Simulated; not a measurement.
**C4H6BFO2: Born-Oppenheimer dynamics**

What does C4H6BFO2 do in its first 10 fs at constant energy, with the temperature set to 700 K?

Method: PBE/6-31G* with D4 dispersion; program: unnamed code, Gaussian basis.

## (1) The geometry

The structure was relaxed beforehand with PBE0-D4 in a triple-zeta def2 set.

SMILES `C[B-]1(F)OC=CC=[O+]1`, 14 atoms, charge 0, spin multiplicity 1.

Atoms are counted from 1 here; the program's logs count them from 0.

Bond lengths: C1–B2 1.578 Å, C1–H9 1.093 Å, C1–H10 1.093 Å, C1–H11 1.093 Å, B2–F3 1.375 Å, B2–O4 1.542 Å, B2–O8 1.542 Å, O4–C5 1.269 Å, C5–C6 1.384 Å, C5–H12 1.091 Å, C6–C7 1.384 Å, C6–H13 1.079 Å, C7–O8 1.269 Å, C7–H14 1.091 Å. Angles: B2–C1–H9 112.6°, B2–C1–H10 110.5°, B2–C1–H11 110.5°, H9–C1–H10 107.8°, H9–C1–H11 107.8°, H10–C1–H11 107.5°, C1–B2–F3 117.1°, C1–B2–O4 110.6°, C1–B2–O8 110.6°, F3–B2–O4 105.7°, F3–B2–O8 105.7°, O4–B2–O8 106.4°, B2–O4–C5 121.1°, O4–C5–C6 123.9°, O4–C5–H12 115.3°, C6–C5–H12 120.8°, C5–C6–C7 116.8°, C5–C6–H13 121.4° and more.

## (2) Dynamics

Contents of in.yaml:

```yaml
crystal:
  periodic: [false, false, false]
  atoms:
    - {symbol: C, position_ang: [-0.232800, -1.852606, -1.182597]}
    - {symbol: B, position_ang: [0.447704, -0.710357, -0.331851]}
    - {symbol: F, position_ang: [1.798316, -0.822651, -0.100267]}
    - {symbol: O, position_ang: [0.252044, 0.661246, -1.008643]}
    - {symbol: C, position_ang: [0.135756, 1.720487, -0.320359]}
    - {symbol: C, position_ang: [-0.076673, 1.732971, 1.047589]}
    - {symbol: C, position_ang: [-0.303756, 0.510345, 1.656014]}
    - {symbol: O, position_ang: [-0.207933, -0.605272, 1.059801]}
    - {symbol: H, position_ang: [-1.304959, -1.690184, -1.321524]}
    - {symbol: H, position_ang: [0.226076, -1.917749, -2.172622]}
    - {symbol: H, position_ang: [-0.102394, -2.822392, -0.695291]}
    - {symbol: H, position_ang: [0.168432, 2.651536, -0.888568]}
    - {symbol: H, position_ang: [-0.184077, 2.658938, 1.590680]}
    - {symbol: H, position_ang: [-0.628736, 0.456489, 2.696336]}
basis:
  gaussian: {orbitals: "6-31G*"}
hamiltonian: {xc: {name: PBE}, dispersion: d4}
md: {timestep: 0.5 fs, n_steps: 20, ensemble: nve, temperature: 700, initial_velocities: maxwell_boltzmann, seed: 72}
```

Command:

```console
$ dft run in.yaml --threads 4 --pin off --events-out ev --progress --plain --max-ram 11315MiB
```

The program printed:

```text
Functional definition: PBE
  name "PBE"
  cite "Perdew, Burke & Ernzerhof, Phys. Rev. Lett. 77, 3865 (1996) doi:10.1103/PhysRevLett.77.3865"
  parent pbe
  parameter kappa = 0.804
  parameter beta = 0.06672455060314922
  exchange = pbe_x(kappa = kappa, mu = beta*pi^2/3)
  correlation = pbe_c(beta = beta)
1459 factors; their error is unknown
mean field evaluation 1: about -11711.3692 eV, gradient 7.3e1 eV
mean field evaluation 2: about -11699.1118 eV, gradient 1.1e2 eV
mean field evaluation 4: about -11722.3100 eV, gradient 7.2e0 eV
mean field evaluation 8: about -11722.4127 eV, gradient 2.4e-1 eV
mean field evaluation 16: about -11722.3022 eV, gradient 2.9e-3 eV
mean field -11722.30218209 eV, -430.7866595299 hartree, gradient 6.6e-5 eV, S^2 0.000000; 0 other end points of the search recorded, 0 dependent functions left out
the calculation of the forces begins
reference -11722.30220603 eV, -430.7866604099 hartree; 30, 30 occupied and 102, 102 virtual orbitals, 1459 factors
md step     0: t =     0.00 fs  T =   700.0 K  F+E_penalty+E_count = -11722.63798115 eV  E_kin = 1.085784 eV  conserved = -11721.55219716 eV  (31 SCF iters)
these checks for a lower state are left out or cut short: starts, cluster_reference, orbital_swaps, neighbouring_geometries, increment
1459 factors; their error is unknown
mean field -11722.29216751 eV, -430.7862915009 hartree, gradient 1.3e-5 eV, S^2 0.000000; 0 other end points of the search recorded, 0 dependent functions left out
the calculation of the forces begins
reference -11722.29219149 eV, -430.7862923823 hartree; 30, 30 occupied and 102, 102 virtual orbitals, 1459 factors
md step     1: t =     0.50 fs  T =   693.8 K  F+E_penalty+E_count = -11722.62791865 eV  E_kin = 1.076128 eV  conserved = -11721.55179033 eV  (34 SCF iters, 3 dispersion substeps)
these checks for a lower state are left out or cut short: starts, cluster_reference, orbital_swaps, neighbouring_geometries, increment
1459 factors; their error is unknown
mean field evaluation 32: about -11722.2442 eV, gradient 2.1e-3 eV
mean field -11722.24418598 eV, -430.7845282124 hartree, gradient 1.4e-5 eV, S^2 0.000000; 0 other end points of the search recorded, 0 dependent functions left out
the calculation of the forces begins
reference -11722.24421002 eV, -430.7845290957 hartree; 30, 30 occupied and 102, 102 virtual orbitals, 1459 factors
md step     2: t =     1.00 fs  T =   663.4 K  F+E_penalty+E_count = -11722.57986636 eV  E_kin = 1.029063 eV  conserved = -11721.55080375 eV  (34 SCF iters, 3 dispersion substeps)
these checks for a lower state are left out or cut short: starts, cluster_reference, orbital_swaps, neighbouring_geometries, increment
1459 factors; their error is unknown
mean field -11722.17285632 eV, -430.7819068956 hartree, gradient 1.4e-5 eV, S^2 0.000000; 0 other end points of the search recorded, 0 dependent functions left out
the calculation of the forces begins
reference -11722.17288042 eV, -430.7819077811 hartree; 30, 30 occupied and 102, 102 virtual orbitals, 1459 factors
md step     3: t =     1.50 fs  T =   618.1 K  F+E_penalty+E_count = -11722.50844917 eV  E_kin = 0.958787 eV  conserved = -11721.54966256 eV  (34 SCF iters, 3 dispersion substeps)
these checks for a lower state are left out or cut short: starts, cluster_reference, orbital_swaps, neighbouring_geometries, increment
1459 factors; their error is unknown
mean field -11722.09560145 eV, -430.7790678315 hartree, gradient 1.4e-5 eV, S^2 0.000000; 0 other end points of the search recorded, 0 dependent functions left out
the calculation of the forces begins
reference -11722.09562561 eV, -430.7790687193 hartree; 30, 30 occupied and 102, 102 virtual orbitals, 1459 factors
md step     4: t =     2.00 fs  T =   568.9 K  F+E_penalty+E_count = -11722.43109308 eV  E_kin = 0.882366 eV  conserved = -11721.54872669 eV  (34 SCF iters, 3 dispersion substeps)
these checks for a lower state are left out or cut short: starts, cluster_reference, orbital_swaps, neighbouring_geometries, increment
1459 factors; their error is unknown
mean field -11722.02704003 eV, -430.7765482458 hartree, gradient 1.4e-5 eV, S^2 0.000000; 0 other end points of the search recorded, 0 dependent functions left out
the calculation of the forces begins
reference -11722.02706424 eV, -430.7765491357 hartree; 30, 30 occupied and 102, 102 virtual orbitals, 1459 factors
md step     5: t =     2.50 fs  T =   524.9 K  F+E_penalty+E_count = -11722.36241546 eV  E_kin = 0.814231 eV  conserved = -11721.54818424 eV  (34 SCF iters, 3 dispersion substeps)
these checks for a lower state are left out or cut short: starts, cluster_reference, orbital_swaps, neighbouring_geometries, increment
1459 factors; their error is unknown
mean field -11721.97589228 eV, -430.7746686008 hartree, gradient 1.4e-5 eV, S^2 0.000000; 0 other end points of the search recorded, 0 dependent functions left out
the calculation of the forces begins
reference -11721.97591655 eV, -430.7746694924 hartree; 30, 30 occupied and 102, 102 virtual orbitals, 1459 factors
md step     6: t =     3.00 fs  T =   492.0 K  F+E_penalty+E_count = -11722.31113224 eV  E_kin = 0.763088 eV  conserved = -11721.54804453 eV  (34 SCF iters, 3 dispersion substeps)
these checks for a lower state are left out or cut short: starts, cluster_reference, orbital_swaps, neighbouring_geometries, increment
1459 factors; their error is unknown
mean field evaluation 64: about -11722.0629 eV, gradient 4.2e-3 eV
mean field -11721.94461442 eV, -430.7735191603 hartree, gradient 1.4e-5 eV, S^2 0.000000; 0 other end points of the search recorded, 0 dependent functions left out
the calculation of the forces begins
reference -11721.94463871 eV, -430.7735200533 hartree; 30, 30 occupied and 102, 102 virtual orbitals, 1459 factors
md step     7: t =     3.50 fs  T =   471.6 K  F+E_penalty+E_count = -11722.27969735 eV  E_kin = 0.731492 eV  conserved = -11721.54820525 eV  (34 SCF iters, 3 dispersion substeps)
these checks for a lower state are left out or cut short: starts, cluster_reference, orbital_swaps, neighbouring_geometries, increment
1459 factors; their error is unknown
mean field -11721.93080666 eV, -430.7730117348 hartree, gradient 1.4e-5 eV, S^2 0.000000; 0 other end points of the search recorded, 0 dependent functions left out
the calculation of the forces begins
reference -11721.93083098 eV, -430.7730126286 hartree; 30, 30 occupied and 102, 102 virtual orbitals, 1459 factors
md step     8: t =     4.00 fs  T =   462.4 K  F+E_penalty+E_count = -11722.26571632 eV  E_kin = 0.717170 eV  conserved = -11721.54854666 eV  (34 SCF iters, 3 dispersion substeps)
these checks for a lower state are left out or cut short: starts, cluster_reference, orbital_swaps, neighbouring_geometries, increment
1459 factors; their error is unknown
mean field -11721.92902963 eV, -430.7729464299 hartree, gradient 1.4e-5 eV, S^2 0.000000; 0 other end points of the search recorded, 0 dependent functions left out
the calculation of the forces begins
reference -11721.92905395 eV, -430.7729473238 hartree; 30, 30 occupied and 102, 102 virtual orbitals, 1459 factors
md step     9: t =     4.50 fs  T =   460.8 K  F+E_penalty+E_count = -11722.26376357 eV  E_kin = 0.714775 eV  conserved = -11721.54898900 eV  (34 SCF iters, 3 dispersion substeps)
these checks for a lower state are left out or cut short: starts, cluster_reference, orbital_swaps, neighbouring_geometries, increment
1459 factors; their error is unknown
mean field -11721.93214197 eV, -430.7730608066 hartree, gradient 1.5e-5 eV, S^2 0.000000; 0 other end points of the search recorded, 0 dependent functions left out
the calculation of the forces begins
reference -11721.93216628 eV, -430.7730616999 hartree; 30, 30 occupied and 102, 102 virtual orbitals, 1459 factors
md step    10: t =     5.00 fs  T =   462.4 K  F+E_penalty+E_count = -11722.26671493 eV  E_kin = 0.717222 eV  conserved = -11721.54949283 eV  (34 SCF iters, 3 dispersion substeps)
these checks for a lower state are left out or cut short: starts, cluster_reference, orbital_swaps, neighbouring_geometries, increment
1459 factors; their error is unknown
mean field evaluation 96: about -11721.9321 eV, gradient 1.4e-5 eV
mean field -11721.93213355 eV, -430.7730604970 hartree, gradient 1.4e-5 eV, S^2 0.000000; 0 other end points of the search recorded, 0 dependent functions left out
the calculation of the forces begins
reference -11721.93215782 eV, -430.7730613890 hartree; 30, 30 occupied and 102, 102 virtual orbitals, 1459 factors
md step    11: t =     5.50 fs  T =   462.0 K  F+E_penalty+E_count = -11722.26657353 eV  E_kin = 0.716564 eV  conserved = -11721.55000965 eV  (34 SCF iters, 3 dispersion substeps)
these checks for a lower state are left out or cut short: starts, cluster_reference, orbital_swaps, neighbouring_geometries, increment
1459 factors; their error is unknown
mean field -11721.92111661 eV, -430.7726556319 hartree, gradient 1.5e-5 eV, S^2 0.000000; 0 other end points of the search recorded, 0 dependent functions left out
the calculation of the forces begins
reference -11721.92114083 eV, -430.7726565221 hartree; 30, 30 occupied and 102, 102 virtual orbitals, 1459 factors
md step    12: t =     6.00 fs  T =   454.5 K  F+E_penalty+E_count = -11722.25545676 eV  E_kin = 0.705030 eV  conserved = -11721.55042687 eV  (34 SCF iters, 3 dispersion substeps)
these checks for a lower state are left out or cut short: starts, cluster_reference, orbital_swaps, neighbouring_geometries, increment
1459 factors; their error is unknown
mean field -11721.89323474 eV, -430.7716309920 hartree, gradient 1.9e-5 eV, S^2 0.000000; 0 other end points of the search recorded, 0 dependent functions left out
the calculation of the forces begins
reference -11721.89325891 eV, -430.7716318803 hartree; 30, 30 occupied and 102, 102 virtual orbitals, 1459 factors
md step    13: t =     6.50 fs  T =   436.4 K  F+E_penalty+E_count = -11722.22750492 eV  E_kin = 0.676956 eV  conserved = -11721.55054854 eV  (34 SCF iters, 3 dispersion substeps)
these checks for a lower state are left out or cut short: starts, cluster_reference, orbital_swaps, neighbouring_geometries, increment
1459 factors; their error is unknown
mean field -11721.84766236 eV, -430.7699562379 hartree, gradient 1.8e-5 eV, S^2 0.000000; 0 other end points of the search recorded, 0 dependent functions left out
the calculation of the forces begins
reference -11721.84768648 eV, -430.7699571244 hartree; 30, 30 occupied and 102, 102 virtual orbitals, 1459 factors
md step    14: t =     7.00 fs  T =   407.3 K  F+E_penalty+E_count = -11722.18188308 eV  E_kin = 0.631722 eV  conserved = -11721.55016109 eV  (34 SCF iters, 3 dispersion substeps)
these checks for a lower state are left out or cut short: starts, cluster_reference, orbital_swaps, neighbouring_geometries, increment
1459 factors; their error is unknown
mean field -11721.79160491 eV, -430.7678961648 hartree, gradient 1.8e-5 eV, S^2 0.000000; 0 other end points of the search recorded, 0 dependent functions left out
the calculation of the forces begins
reference -11721.79162898 eV, -430.7678970494 hartree; 30, 30 occupied and 102, 102 virtual orbitals, 1459 factors
md step    15: t =     7.50 fs  T =   371.7 K  F+E_penalty+E_count = -11722.12578432 eV  E_kin = 0.576583 eV  conserved = -11721.54920144 eV  (34 SCF iters, 3 dispersion substeps)
these checks for a lower state are left out or cut short: starts, cluster_reference, orbital_swaps, neighbouring_geometries, increment
1459 factors; their error is unknown
mean field evaluation 128: about -11721.7405 eV, gradient 3.7e-1 eV
mean field -11721.74078131 eV, -430.7660284318 hartree, gradient 1.8e-5 eV, S^2 0.000000; 0 other end points of the search recorded, 0 dependent functions left out
the calculation of the forces begins
reference -11721.74080534 eV, -430.7660293149 hartree; 30, 30 occupied and 102, 102 virtual orbitals, 1459 factors
md step    16: t =     8.00 fs  T =   339.7 K  F+E_penalty+E_count = -11722.07491503 eV  E_kin = 0.526963 eV  conserved = -11721.54795202 eV  (34 SCF iters, 3 dispersion substeps)
these checks for a lower state are left out or cut short: starts, cluster_reference, orbital_swaps, neighbouring_geometries, increment
1459 factors; their error is unknown
mean field -11721.71471932 eV, -430.7650706713 hartree, gradient 1.8e-5 eV, S^2 0.000000; 0 other end points of the search recorded, 0 dependent functions left out
the calculation of the forces begins
reference -11721.71474331 eV, -430.7650715531 hartree; 30, 30 occupied and 102, 102 virtual orbitals, 1459 factors
md step    17: t =     8.50 fs  T =   323.5 K  F+E_penalty+E_count = -11722.04879246 eV  E_kin = 0.501744 eV  conserved = -11721.54704807 eV  (34 SCF iters, 3 dispersion substeps)
these checks for a lower state are left out or cut short: starts, cluster_reference, orbital_swaps, neighbouring_geometries, increment
1459 factors; their error is unknown
mean field -11721.72712845 eV, -430.7655266985 hartree, gradient 1.8e-5 eV, S^2 0.000000; 0 other end points of the search recorded, 0 dependent functions left out
the calculation of the forces begins
reference -11721.72715241 eV, -430.7655275792 hartree; 30, 30 occupied and 102, 102 virtual orbitals, 1459 factors
1459 factors; their error is unknown
mean field evaluation 160: about -11721.7271 eV, gradient 8.0e-2 eV
mean field -11721.72712845 eV, -430.7655266985 hartree, gradient 2.5e-5 eV, S^2 0.000000; 1 other end points of the search recorded, 0 dependent functions left out
the calculation of the forces begins
reference -11721.72715241 eV, -430.7655275792 hartree; 30, 30 occupied and 102, 102 virtual orbitals, 1459 factors
md step    18: t =     9.00 fs  T =   331.4 K  F+E_penalty+E_count = -11722.06111897 eV  E_kin = 0.514002 eV  conserved = -11721.54711699 eV  (34 SCF iters, 3 dispersion substeps)
these checks for a lower state are left out or cut short: starts, cluster_reference, orbital_swaps, neighbouring_geometries, increment
1459 factors; their error is unknown
mean field -11721.77677617 eV, -430.7673512185 hartree, gradient 1.9e-5 eV, S^2 0.000000; 0 other end points of the search recorded, 0 dependent functions left out
the calculation of the forces begins
reference -11721.77680011 eV, -430.7673520983 hartree; 30, 30 occupied and 102, 102 virtual orbitals, 1459 factors
md step    19: t =     9.50 fs  T =   362.6 K  F+E_penalty+E_count = -11722.11065881 eV  E_kin = 0.562404 eV  conserved = -11721.54825497 eV  (34 SCF iters, 3 dispersion substeps)
these checks for a lower state are left out or cut short: starts, cluster_reference, orbital_swaps, neighbouring_geometries, increment
1459 factors; their error is unknown
mean field -11721.84624149 eV, -430.7699040219 hartree, gradient 1.9e-5 eV, S^2 0.000000; 0 other end points of the search recorded, 0 dependent functions left out
the calculation of the forces begins
reference -11721.84626542 eV, -430.7699049013 hartree; 30, 30 occupied and 102, 102 virtual orbitals, 1459 factors
1459 factors; their error is unknown
mean field evaluation 192: about -11721.9600 eV, gradient 1.1e0 eV
mean field -11721.84624149 eV, -430.7699040219 hartree, gradient 2.5e-5 eV, S^2 0.000000; 1 other end points of the search recorded, 0 dependent functions left out
the calculation of the forces begins
reference -11721.84626542 eV, -430.7699049013 hartree; 30, 30 occupied and 102, 102 virtual orbitals, 1459 factors
md step    20: t =    10.00 fs  T =   406.2 K  F+E_penalty+E_count = -11722.17999146 eV  E_kin = 0.630107 eV  conserved = -11721.54988483 eV  (34 SCF iters, 3 dispersion substeps)
Total energy: -11722.18001539 eV, -430.7821699867 hartree
Atom 0 at    -0.199806    -1.879366    -1.188950 Å, force     0.327970    -0.695211     2.699681 eV/Å
Atom 1 at     0.468646    -0.751102    -0.282652 Å, force    -0.105022     0.429318    -1.287788 eV/Å
Atom 2 at     1.839260    -0.779446    -0.110786 Å, force    -0.215223    -0.090934     0.610430 eV/Å
Atom 3 at     0.233355     0.634434    -1.036825 Å, force    -0.026469     1.757587     0.626913 eV/Å
Atom 4 at     0.150155     1.733466    -0.333343 Å, force    -0.765867    -0.894508     0.472142 eV/Å
Atom 5 at     0.007682     1.730412     1.091370 Å, force    -0.153338    -0.685701    -0.869924 eV/Å
Atom 6 at    -0.327264     0.531877     1.689231 Å, force     1.428314    -1.218790    -0.988856 eV/Å
Atom 7 at    -0.342713    -0.591305     0.997991 Å, force     0.249488    -0.067150     1.159372 eV/Å
Atom 8 at    -1.257167    -1.798244    -1.029329 Å, force    -1.215761    -0.044487    -0.029178 eV/Å
Atom 9 at    -0.030691    -1.914058    -2.219457 Å, force     0.655095     0.281777    -2.039772 eV/Å
Atom 10 at     0.081891    -2.877722    -0.778653 Å, force    -0.046739     0.199953    -0.134212 eV/Å
Atom 11 at    -0.004003     2.682182    -0.876477 Å, force     0.423632    -0.165389    -0.230174 eV/Å
Atom 12 at    -0.060971     2.569141     1.743412 Å, force     0.136885     1.268362     0.038559 eV/Å
Atom 13 at    -0.404894     0.439993     2.781438 Å, force    -0.692967    -0.074826    -0.027194 eV/Å
Dipole moment:    -0.324317     0.758497     0.413226 e Å
```

Wall time 35 s (4 threads of Arm Neoverse V2, shared host).

## (3) Frames and traces

Step by step, with energies from the first frame:

```
time (fs)  T (K)  potential (meV)  conserved (meV)  C1–H10 (Å)
      0.0    700              0.0             0.00       1.093
      0.5    694             10.1             0.41       1.117
      1.0    663             58.1             1.39       1.140
      1.5    618            129.5             2.53       1.161
      2.0    569            206.9             3.47       1.178
      2.5    525            275.6             4.01       1.190
      3.0    492            326.8             4.15       1.197
      3.5    472            358.3             3.99       1.198
      4.0    462            372.3             3.65       1.193
      4.5    461            374.2             3.21       1.183
      5.0    462            371.3             2.70       1.168
      5.5    462            371.4             2.19       1.149
      6.0    455            382.5             1.77       1.126
      6.5    436            410.5             1.65       1.102
      7.0    407            456.1             2.04       1.078
      7.5    372            512.2             3.00       1.057
      8.0    340            563.1             4.25       1.040
      8.5    323            589.2             5.15       1.029
      9.0    331            576.9             5.08       1.027
      9.5    363            527.3             3.94       1.032
     10.0    406            458.0             2.31       1.045
```

Positions (Å) and forces (eV/Å) at 10.0 fs:

```xyz
14

C    -0.200   -1.879   -1.189    0.328   -0.695    2.700
B     0.469   -0.751   -0.283   -0.105    0.429   -1.288
F     1.839   -0.779   -0.111   -0.215   -0.091    0.610
O     0.233    0.634   -1.037   -0.026    1.758    0.627
C     0.150    1.733   -0.333   -0.766   -0.895    0.472
C     0.008    1.730    1.091   -0.153   -0.686   -0.870
C    -0.327    0.532    1.689    1.428   -1.219   -0.989
O    -0.343   -0.591    0.998    0.249   -0.067    1.159
H    -1.257   -1.798   -1.029   -1.216   -0.044   -0.029
H    -0.031   -1.914   -2.219    0.655    0.282   -2.040
H     0.082   -2.878   -0.779   -0.047    0.200   -0.134
H    -0.004    2.682   -0.876    0.424   -0.165   -0.230
H    -0.061    2.569    1.743    0.137    1.268    0.039
H    -0.405    0.440    2.781   -0.693   -0.075   -0.027
```

## (4) Results

| quantity | value |
| --- | --- |
| length | 20 steps of 0.5 fs |
| temperature, first and last frame | 700, 406 K |
| temperature, second half | mean 396 K, from 323 to 462 K |
| swing of the potential | 589 meV |
| largest change of the conserved energy | 5.15 meV |
| range of C1–H10 | 1.027 to 1.198 Å |

In words: The conserved energy moves by 5.15 meV, 0.9 % of the potential's swing, so the step is short enough for this stretch. C1–H10 swings most, by 0.17 Å; no bond breaks. A run of 10 fs gives no averages.
